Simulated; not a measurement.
# EuPtGe3 (I4mm): the equilibrium volume

At what volume is EuPtGe3 (I4mm) free of pressure?

Computed with an electronic-structure code (DFT PBE, scalar-relativistic, plane waves, PAW, unless a step's input says otherwise).

11 further runs of the same task are left out: 3 that didn't finish, 8 set aside as unsound or not needed. Runs told in other sessions of the task aren't counted.

### Step 1. Starting point

Symmetry: I4mm, No. 107, tetragonal system. The conventional cell has a = 4.478 Å, b = 4.478 Å, c = 10.096 Å, α = 90.00°, β = 90.00°, γ = 90.00°. Around Eu (site symmetry 4mm) lie 12 Ge at 3.31 to 3.43 Å and 5 Pt at 3.50 to 3.56 Å. Ge (site symmetry 4mm) has 1 Pt at 2.45 Å and 4 Ge at 2.69 Å in its first shell of neighbours. Around Ge (site symmetry 2mm) lie 2 Pt at 2.50 Å and 2 Ge at 2.69 Å. Around Pt (site symmetry 4mm) lie 5 Ge at 2.45 to 2.50 Å.

As a file:

```xyz
5
Lattice="-2.2391 2.2391 5.0480 2.2391 -2.2391 5.0480 2.2391 2.2391 -5.0480" Properties=species:S:1:pos:R:3 pbc="T T T"
Eu    0.0000    0.0000    0.0000
Ge    0.0000    0.0000    4.0838
Ge    0.0000    2.2391    2.5934
Ge    2.2391    0.0000    2.5934
Pt    0.0000    0.0000    6.5372
```

Starting moments: Eu 7.00 μB.

### Step 2. At the starting volume (PBE, 6×6×6 mesh)

The input, input.yaml:

```yaml
crystal:
  lattice:
    - [-2.23906442, 2.23906442, 5.04796579]
    - [2.23906442, -2.23906442, 5.04796579]
    - [2.23906442, 2.23906442, -5.04796579]
  atoms:
    - { symbol: Eu, position: [0.0, 0.0, 0.0], spin: 7.0 }
    - { symbol: Ge, position: [0.4045, 0.4045, 0.0] }
    - { symbol: Ge, position: [0.75688, 0.25688, 0.5] }
    - { symbol: Ge, position: [0.25688, 0.75688, 0.5] }
    - { symbol: Pt, position: [0.64751, 0.64751, 0.0] }
basis:
  ecutwfc: 420
kpoints:
  mp_grid: { grid: [6, 6, 6] }
hamiltonian:
  xc: pbe
scf:
  occupations: { method: gaussian, width: 0.1 }
  lower_state_search: "off"
output:
  forces: true
  stress: true
  eigenvalues: true
  populations: true
  hubbard: { sites: [{ species: Eu, l: f }] }
magnetization:
  spin_polarized: true
```

The run is started by

```bash
$ dft run input.yaml --threads 8 --pin off --max-ram 14336MiB --backend cpu --events-out ev --progress --plain --runs-dir out
```

The log of the run:

```text
Warning: RAYON_NUM_THREADS=8 ignored (pool sized by the plan → 8); use --threads N
Eu: projections on atomic orbitals take those of the free atom [Kr 4d10] 4f7 5s2 5p6 5d0 6s2, of charge +0.00 (hamiltonian.pseudopotentials.projection_atoms); the dataset's partial waves leave at most 1.0e-3 of an orbital's norm unspanned inside its sphere
Engine: dft, aarch64-unknown-linux-gnu
Pseudopotentials: kind: paw
Pseudopotential: Eu, paw, valence charge 17, recommended cutoff 420 eV (normal), Eu.paw
Pseudopotential: Ge, paw, valence charge 14, recommended cutoff 420 eV (normal), Ge.paw
Pseudopotential: Pt, paw, valence charge 18, recommended cutoff 420 eV (normal), Pt.paw
Functional definition: PBE
  parameter kappa = 0.804
  parameter beta = 0.06672455060314922
  exchange = pbe_x(kappa = kappa, mu = beta*pi^2/3)
  correlation = pbe_c(beta = beta)
Crystal: 5 atoms, lattice volume = 101.230 Å³
Basis set: ecut = 420 eV, 1985 PW (Γ), exchange–correlation on 80×80×80 points (8 copies of the dense FFT grid, shifted against one another)
Bands: 51, of which v1, the nominal top of the filled ones, is band 39 counted from 1 (38 counted from 0)
Symmetry: 8 space group operations
Space group: I4mm (ITA 107), of the structure as read, at distance tolerance 4.7e-5 Å
Magnetic group: BNS 107.227 (UNI 887), of the structure as read, at distance tolerance 4.7e-5 Å
k-points: 30 of 216 (time reversal used)
Non-local potential: Eu, projectors of the file, l = 0: 3, l = 1: 2, l = 2: 2, l = 3: 3
Non-local potential: Ge, projectors of the file, l = 0: 2, l = 1: 2, l = 2: 3, l = 3: 1
Non-local potential: Pt, projectors of the file, l = 0: 3, l = 1: 2, l = 2: 2, l = 3: 1
PAW form: soft (Blöchl's): semilocal exchange-correlation on the pseudo side does not see the compensation charge
PAW one-centre angular grid: Eu, 590 points (default); XC on 64 Gauss nodes
PAW one-centre angular grid: Ge, 590 points (default); XC on 64 Gauss nodes
PAW one-centre angular grid: Pt, 590 points (default); XC on 64 Gauss nodes
Initial density: superposition of atomic densities (chi_scale 0.1, normalization cell)
Starting moments: Σ|m| = 7 μB on 1 of 5 sites
Initial wavefunctions: pseudopotential atomic-orbital guess
Functional: x = pbe(κ = 0.804, μ = 0.2195149727645171), c = pbe(β = 0.06672455060314922)
SCF iter   1: F=—  HF=-34176.537685 eV  |F-HF|=—  |Δ(HF+E_count)|=         —  Δρ=2.05e-1 (↑2.05e-1 ↓1.52e-1)  dr2=8.94e0  dr2_m=2.86e1  M=7.181 μB ∫|m|=7.443 μB  β_m=1.00  ethr=3.10e-3  ⟨swp⟩=6.3  Hψ=10286  notcnv=0
preconditioner: auto → Kerker (q_TF=auto, 2.607 Å⁻¹)  [metal: Δε(μ)=0.049 eV  Ē_g=17.112 eV  σ=0.100 eV  W_gap=0.26  n_scr=32 (ndim 8)  ℏωp=30.2 eV  f_vac=0.000  D(μ)=1.87/eV (n_scr^D=10)]
spin=Collinear: Kerker preconditioning applied to the charge; magnetization (m = ρ↑ − ρ↓) channel mixes plain (no charge-response kernel on spin).
SCF iter   2: F=—  HF=-34169.401155 eV  |F-HF|=—  |Δ(HF+E_count)|=    7.14e0  Δρ=3.01e-2 (↑3.01e-2 ↓2.26e-2)  dr2=9.34e-1  dr2_m=4.36e-1  M=6.925 μB ∫|m|=7.156 μB  β_m=1.00  ethr=3.10e-3  ⟨swp⟩=3.0  Hψ=7625  notcnv=0  defer=197
SCF iter   3: F=—  HF=-34171.745512 eV  |F-HF|=—  |Δ(HF+E_count)|=    2.34e0  Δρ=8.98e-3 (↑8.98e-3 ↓7.67e-3)  dr2=1.74e-1  dr2_m=5.94e-3  M=6.851 μB ∫|m|=7.049 μB  β_m=0.30  ethr=1.21e-3  ⟨swp⟩=2.6  Hψ=5295  notcnv=0  defer=217
SCF iter   4: F=—  HF=-34175.057910 eV  |F-HF|=—  |Δ(HF+E_count)|=    3.31e0  Δρ=6.50e-3 (↑5.21e-3 ↓6.50e-3)  dr2=8.57e-2  dr2_m=1.10e-2  M=6.830 μB ∫|m|=7.016 μB  β_m=0.30  ethr=2.25e-4  ⟨swp⟩=2.4  Hψ=5802  notcnv=0  defer=215
SCF iter   5: F=—  HF=-34176.445417 eV  |F-HF|=—  |Δ(HF+E_count)|=    1.39e0  Δρ=2.71e-2 (↑2.71e-2 ↓4.62e-3)  dr2=6.74e-1  dr2_m=2.13e-1  M=6.532 μB ∫|m|=6.793 μB  β_m=0.30  ethr=1.11e-4  ⟨swp⟩=2.8  Hψ=5984  notcnv=0  defer=233
SCF iter   6: F=—  HF=-34177.060842 eV  |F-HF|=—  |Δ(HF+E_count)|=   6.15e-1  Δρ=5.96e-3 (↑5.96e-3 ↓3.39e-3)  dr2=4.53e-2  dr2_m=9.64e-3  M=6.842 μB ∫|m|=7.028 μB  β_m=1.00  ethr=1.11e-4  ⟨swp⟩=2.6  Hψ=5014  notcnv=0  defer=241
SCF iter   7: F=—  HF=-34177.426024 eV  |F-HF|=—  |Δ(HF+E_count)|=   3.65e-1  Δρ=7.76e-3 (↑7.76e-3 ↓1.61e-3)  dr2=5.96e-2  dr2_m=1.81e-2  M=6.725 μB ∫|m|=6.921 μB  β_m=0.30  ethr=5.89e-5  ⟨swp⟩=2.8  Hψ=5607  notcnv=0  defer=238
SCF iter   8: F=—  HF=-34177.589038 eV  |F-HF|=—  |Δ(HF+E_count)|=   1.63e-1  Δρ=8.67e-3 (↑8.67e-3 ↓8.24e-4)  dr2=8.07e-2  dr2_m=1.90e-2  M=6.707 μB ∫|m|=6.906 μB  β_m=0.30  ethr=5.89e-5  ⟨swp⟩=2.3  Hψ=5068  notcnv=0  defer=240
SCF iter   9: F=—  HF=-34177.658845 eV  |F-HF|=—  |Δ(HF+E_count)|=   6.98e-2  Δρ=7.61e-4 (↑7.61e-4 ↓6.34e-4)  dr2=1.02e-3  dr2_m=2.89e-4  M=6.784 μB ∫|m|=6.967 μB  β_m=1.00  ethr=5.89e-5  ⟨swp⟩=2.3  Hψ=4336  notcnv=0  defer=237
SCF iter  10: F=—  HF=-34177.697149 eV  |F-HF|=—  |Δ(HF+E_count)|=   3.83e-2  Δρ=1.65e-3 (↑1.65e-3 ↓2.41e-4)  dr2=2.24e-3  dr2_m=7.35e-4  M=6.809 μB ∫|m|=6.989 μB  β_m=1.00  ethr=1.32e-6  ⟨swp⟩=2.2  Hψ=5058  notcnv=0  defer=235
SCF iter  11: F=—  HF=-34177.716184 eV  |F-HF|=—  |Δ(HF+E_count)|=   1.90e-2  Δρ=4.25e-4 (↑4.25e-4 ↓2.06e-4)  dr2=3.95e-4  dr2_m=2.47e-5  M=6.805 μB ∫|m|=6.985 μB  β_m=1.00  ethr=1.32e-6  ⟨swp⟩=2.0  Hψ=5196  notcnv=0  defer=235
SCF iter  12: F=—  HF=-34177.727070 eV  |F-HF|=—  |Δ(HF+E_count)|=   1.09e-2  Δρ=5.12e-4 (↑5.12e-4 ↓1.58e-4)  dr2=4.97e-4  dr2_m=3.76e-5  M=6.806 μB ∫|m|=6.986 μB  β_m=0.30  ethr=5.13e-7  ⟨swp⟩=2.1  Hψ=4129  notcnv=0  defer=235
Mixer restart at iter 12: flushing history
spin-set hold released at iteration 12 (site moments contracting): the magnetisation degrees of freedom join the quasi-Newton model from the next iteration; the mixer history was flushed
SCF iter  13: F=—  HF=-34177.732030 eV  |F-HF|=—  |Δ(HF+E_count)|=   4.96e-3  Δρ=5.59e-4 (↑5.59e-4 ↓1.81e-4)  dr2=1.35e-4  dr2_m=1.25e-4  M=6.798 μB ∫|m|=6.978 μB  β_m=0.48  ethr=5.13e-7  ⟨swp⟩=2.0  Hψ=5079  notcnv=0  defer=235
SCF iter  14: F=—  HF=-34177.737475 eV  |F-HF|=—  |Δ(HF+E_count)|=   5.45e-3  Δρ=2.85e-3 (↑2.85e-3 ↓2.54e-4)  dr2=9.53e-3  dr2_m=1.73e-3  M=6.825 μB ∫|m|=7.003 μB  β_m=0.26  ethr=1.75e-7  ⟨swp⟩=2.8  Hψ=5652  notcnv=0  defer=235  recentre
SCF iter  15: F=—  HF=-34177.736621 eV  |F-HF|=—  |Δ(HF+E_count)|=   8.54e-4  Δρ=4.94e-4 (↑4.94e-4 ↓1.46e-4)  dr2=1.21e-4  dr2_m=9.34e-5  M=6.798 μB ∫|m|=6.978 μB  β_m=0.61  ethr=1.75e-7  ⟨swp⟩=2.5  Hψ=5283  notcnv=0  defer=232
SCF iter  16: F=—  HF=-34177.737083 eV  |F-HF|=—  |Δ(HF+E_count)|=   4.62e-4  Δρ=3.35e-4 (↑3.35e-4 ↓4.72e-5)  dr2=9.16e-5  dr2_m=3.26e-5  M=6.798 μB ∫|m|=6.978 μB  β_m=0.80  ethr=1.58e-7  ⟨swp⟩=2.0  Hψ=4754  notcnv=0  defer=241
SCF iter  17: F=—  HF=-34177.737083 eV  |F-HF|=—  |Δ(HF+E_count)|=   6.68e-7  Δρ=7.80e-6 (↑7.80e-6 ↓5.66e-6)  dr2=7.16e-8  dr2_m=3.35e-8  M=6.801 μB ∫|m|=6.980 μB  β_m=0.79  ethr=1.19e-7  ⟨swp⟩=2.0  Hψ=3211  notcnv=0  defer=245
SCF iter  18: F=—  HF=-34177.737083 eV  |F-HF|=—  |Δ(HF+E_count)|=   9.10e-8  Δρ=1.28e-5 (↑1.28e-5 ↓2.78e-6)  dr2=2.02e-7  dr2_m=3.36e-8  M=6.801 μB ∫|m|=6.980 μB  β_m=0.79  ethr=9.29e-11  ⟨swp⟩=11.7  Hψ=14689  notcnv=0
SCF iter  19: F=-34177.737083 eV  HF=-34177.737083 eV  |F-HF|=7.38e-9  |Δ(HF+E_count)|=   3.50e-9  Δρ=1.29e-6 (↑1.16e-6 ↓1.29e-6)  dr2=1.14e-8  dr2_m=4.33e-11  M=6.801 μB ∫|m|=6.980 μB  ethr=9.29e-11  ⟨swp⟩=2.7  Hψ=9724  notcnv=0
SCF 1 converged in 19 iterations: F = -34177.737083 eV  dr2 = 1.14e-8
SCF converged after 19 iterations
Magnetization: 6.8006 μB (41.9003 up, 35.0997 down)
Absolute magnetization: 6.9806 μB (∫|ρ↑−ρ↓|, with the PAW one-centre terms)
Spin contamination: 0.1184 ħ² per cell (⟨S²⟩ above its minimum at these occupations)
Per-site moments (μB) at R_I (Å): [(6.747776358945565, 1.3653953311216507), (-0.008702200549329601, 1.0120325874680178), (-0.012339941126812396, 1.0298175915208239), (-0.012339941126812292, 1.0298175915208239), (-0.016514494091215883, 1.0120325874680178)]
Free energy (F): -34177.737083 eV
Harris-Foulkes:  -34177.737083 eV  (|F-HF|=7.38e-9)
Internal energy: -34177.725545 eV  (E = F + TS)
E sigma→0 (E₀):  -34177.731314 eV
Entropy (-TS):   -0.011538 eV (-2.308 meV/atom)
Fermi energy:    13.726751 eV
--- Per-component energies (eV) ---
  E_band       = -513.937994
  E_kinetic    = 1327.679701
  E_local      = -10403.732131  (includes V_loc(G=0)·N_el)
  E_nonlocal   = 1920.110822
  E_hartree    = 4394.020920
  E_xc         = -669.932243
  E_vxc        = -705.107717  (∫ρ·V_xc dr)
  E_paw        = -21896.372027  (= ΣΔE_a)
  E_vpaw       = -1440.926370  (= ΣTr[D̂ρ^β])
  E_aug_tail   = 0.001208  (compensation charges beyond the density's cutoff)
  E_ewald      = -8849.501795
  E_smearing   = -0.011538  (= −TS)
  E_closure    = 0.000000  (closes the sum)
  Σ components = -34177.737083   (vs F -34177.737083, Δ=0.00e0)
--- Forces (eV/Å), atoms counted from 1 ---
  atom   1  Eu    -0.00000000     0.00000000    -0.05267648
  atom   2  Ge     0.00000000    -0.00000000     0.07171444
  atom   3  Ge     0.00000000     0.00000000     0.01964054
  atom   4  Ge    -0.00000000     0.00000000     0.01964054
  atom   5  Pt    -0.00000000     0.00000000    -0.05833898
  max |Σ_I F_I| component: 1.99e-5 eV/Å
--- Stress (GPa, compression-positive) ---
        1.840127      -0.000000       0.000000
       -0.000000       1.840127      -0.000000
        0.000000      -0.000000       1.121211
  P = ⅓ Tr σ = 1.6005 GPa (16.005 kbar)
--- Band table (eV; the first three rows and the last of 60) ---
  k-point 0 ↑: bands = ["-85.2672", "-39.5051", "-39.5041", "-39.5041", "-27.6528", "-11.0678", "-11.0641", "-11.0345", "-11.0316", "-11.0316", "-10.9655", "-10.9650", "-10.9485", "-10.9485", "-10.9404", "-10.8740", "-10.8564", "-10.8448", "-10.8288", "-10.8288", "-6.4618", "-6.3798", "-6.3798", "1.4443", "6.1590", "6.2886", "8.4229", "8.4229", "9.5032", "10.0145", "10.3346", "10.3927", "11.6548", "11.6548", "13.0972", "13.0972", "13.3491", "13.3491", "13.3656", "13.3996", "13.4121", "14.2265", "14.2265", "14.3727", "14.5220", "16.8076", "17.6077", "17.6417", "17.6417", "17.8308", "18.7194"]
  k-point 1 ↑: bands = ["-85.2672", "-39.5051", "-39.5042", "-39.5042", "-27.6520", "-11.0679", "-11.0517", "-11.0408", "-11.0334", "-11.0266", "-10.9780", "-10.9592", "-10.9565", "-10.9488", "-10.9376", "-10.8732", "-10.8545", "-10.8490", "-10.8278", "-10.8272", "-6.4572", "-6.4011", "-6.3962", "1.8601", "5.6012", "6.2257", "8.0927", "8.5966", "9.6965", "9.8552", "10.1516", "10.7025", "11.8108", "12.2223", "12.2460", "12.8128", "13.3377", "13.3450", "13.3789", "13.3799", "13.4173", "13.4496", "13.5357", "15.1343", "15.8544", "16.1821", "17.0932", "17.4945", "17.9895", "18.7561", "18.8373"]
  k-point 2 ↑: bands = ["-85.2671", "-39.5049", "-39.5045", "-39.5045", "-27.6503", "-11.0650", "-11.0547", "-11.0363", "-11.0277", "-11.0224", "-11.0036", "-10.9711", "-10.9475", "-10.9443", "-10.9347", "-10.8728", "-10.8519", "-10.8456", "-10.8305", "-10.8272", "-6.4502", "-6.4351", "-6.4292", "2.9776", "4.8500", "5.7383", "7.7969", "8.9708", "9.0570", "9.6973", "9.9992", "10.6908", "11.3156", "11.3741", "11.7853", "13.3160", "13.3329", "13.3356", "13.3578", "13.3599", "13.3855", "13.3992", "15.2532", "15.4870", "16.1211", "17.3139", "17.3800", "17.8114", "17.8330", "18.8129", "18.8371"]
  k-point 29 ↓: bands = ["-85.2749", "-39.5164", "-39.5124", "-39.5124", "-24.6107", "-11.0712", "-11.0675", "-11.0369", "-11.0345", "-11.0345", "-10.9689", "-10.9654", "-10.9515", "-10.9515", "-10.9449", "-10.8761", "-10.8588", "-10.8474", "-10.8310", "-10.8310", "-4.2825", "-4.1254", "-4.1254", "2.1214", "4.9493", "5.9917", "8.7836", "8.7981", "8.7981", "10.0334", "10.7832", "10.7832", "11.0538", "13.0261", "15.3421", "15.3421", "15.5760", "15.6335", "16.0544", "16.5869", "16.5922", "16.5922", "17.3240", "17.7013", "17.7068", "17.7068", "18.0795", "18.1554", "18.1554", "18.5146", "18.9547"]
--- Löwdin populations: 5 sites ---
  site symbol       q [e]    m [muB]
     0     Eu     16.9828     6.9019
     1     Ge     14.0903    -0.0233
     2     Ge     14.0760    -0.0294
     3     Ge     14.0760    -0.0294
     4     Pt     17.5703    -0.0186
  spilling = 0.002658 (of n_electrons = 77.000000)
--- Occupation matrices: 1 shell (Löwdin-built; ε = 2.00e-2, provisional) ---
  Eu0 f_4F: site group C4v (4mm)
  Eu0 f_4F up     Tr n = 6.7982  λ = 0.949 0.962 0.962 0.975 0.975 0.988 0.988  [7× z3 0.14 E(0.57)]
  Eu0 f_4F dn     Tr n = 0.0371  λ = 0.003 0.003 0.006 0.006 0.006 0.007 0.007  [7× z3 0.14 E(0.57)]
  Tr n, λ and their labels are of the run-group-symmetrised matrices; stabiliser: 8 of 16 elements of G0×{1,Θ} (closed), max defect 4.0e-15 at τ = 4.2e-3
```

Run time: 8.5 s. Hardware: 8 threads of Arm Neoverse V2, shared host; peak memory 0.71 GiB.

Read off: volume 20.246 Å³/atom, pressure 1.60 GPa, no gap, spin moments in the atoms' spheres Eu 6.75 μB.

[end of part 1 of 2]
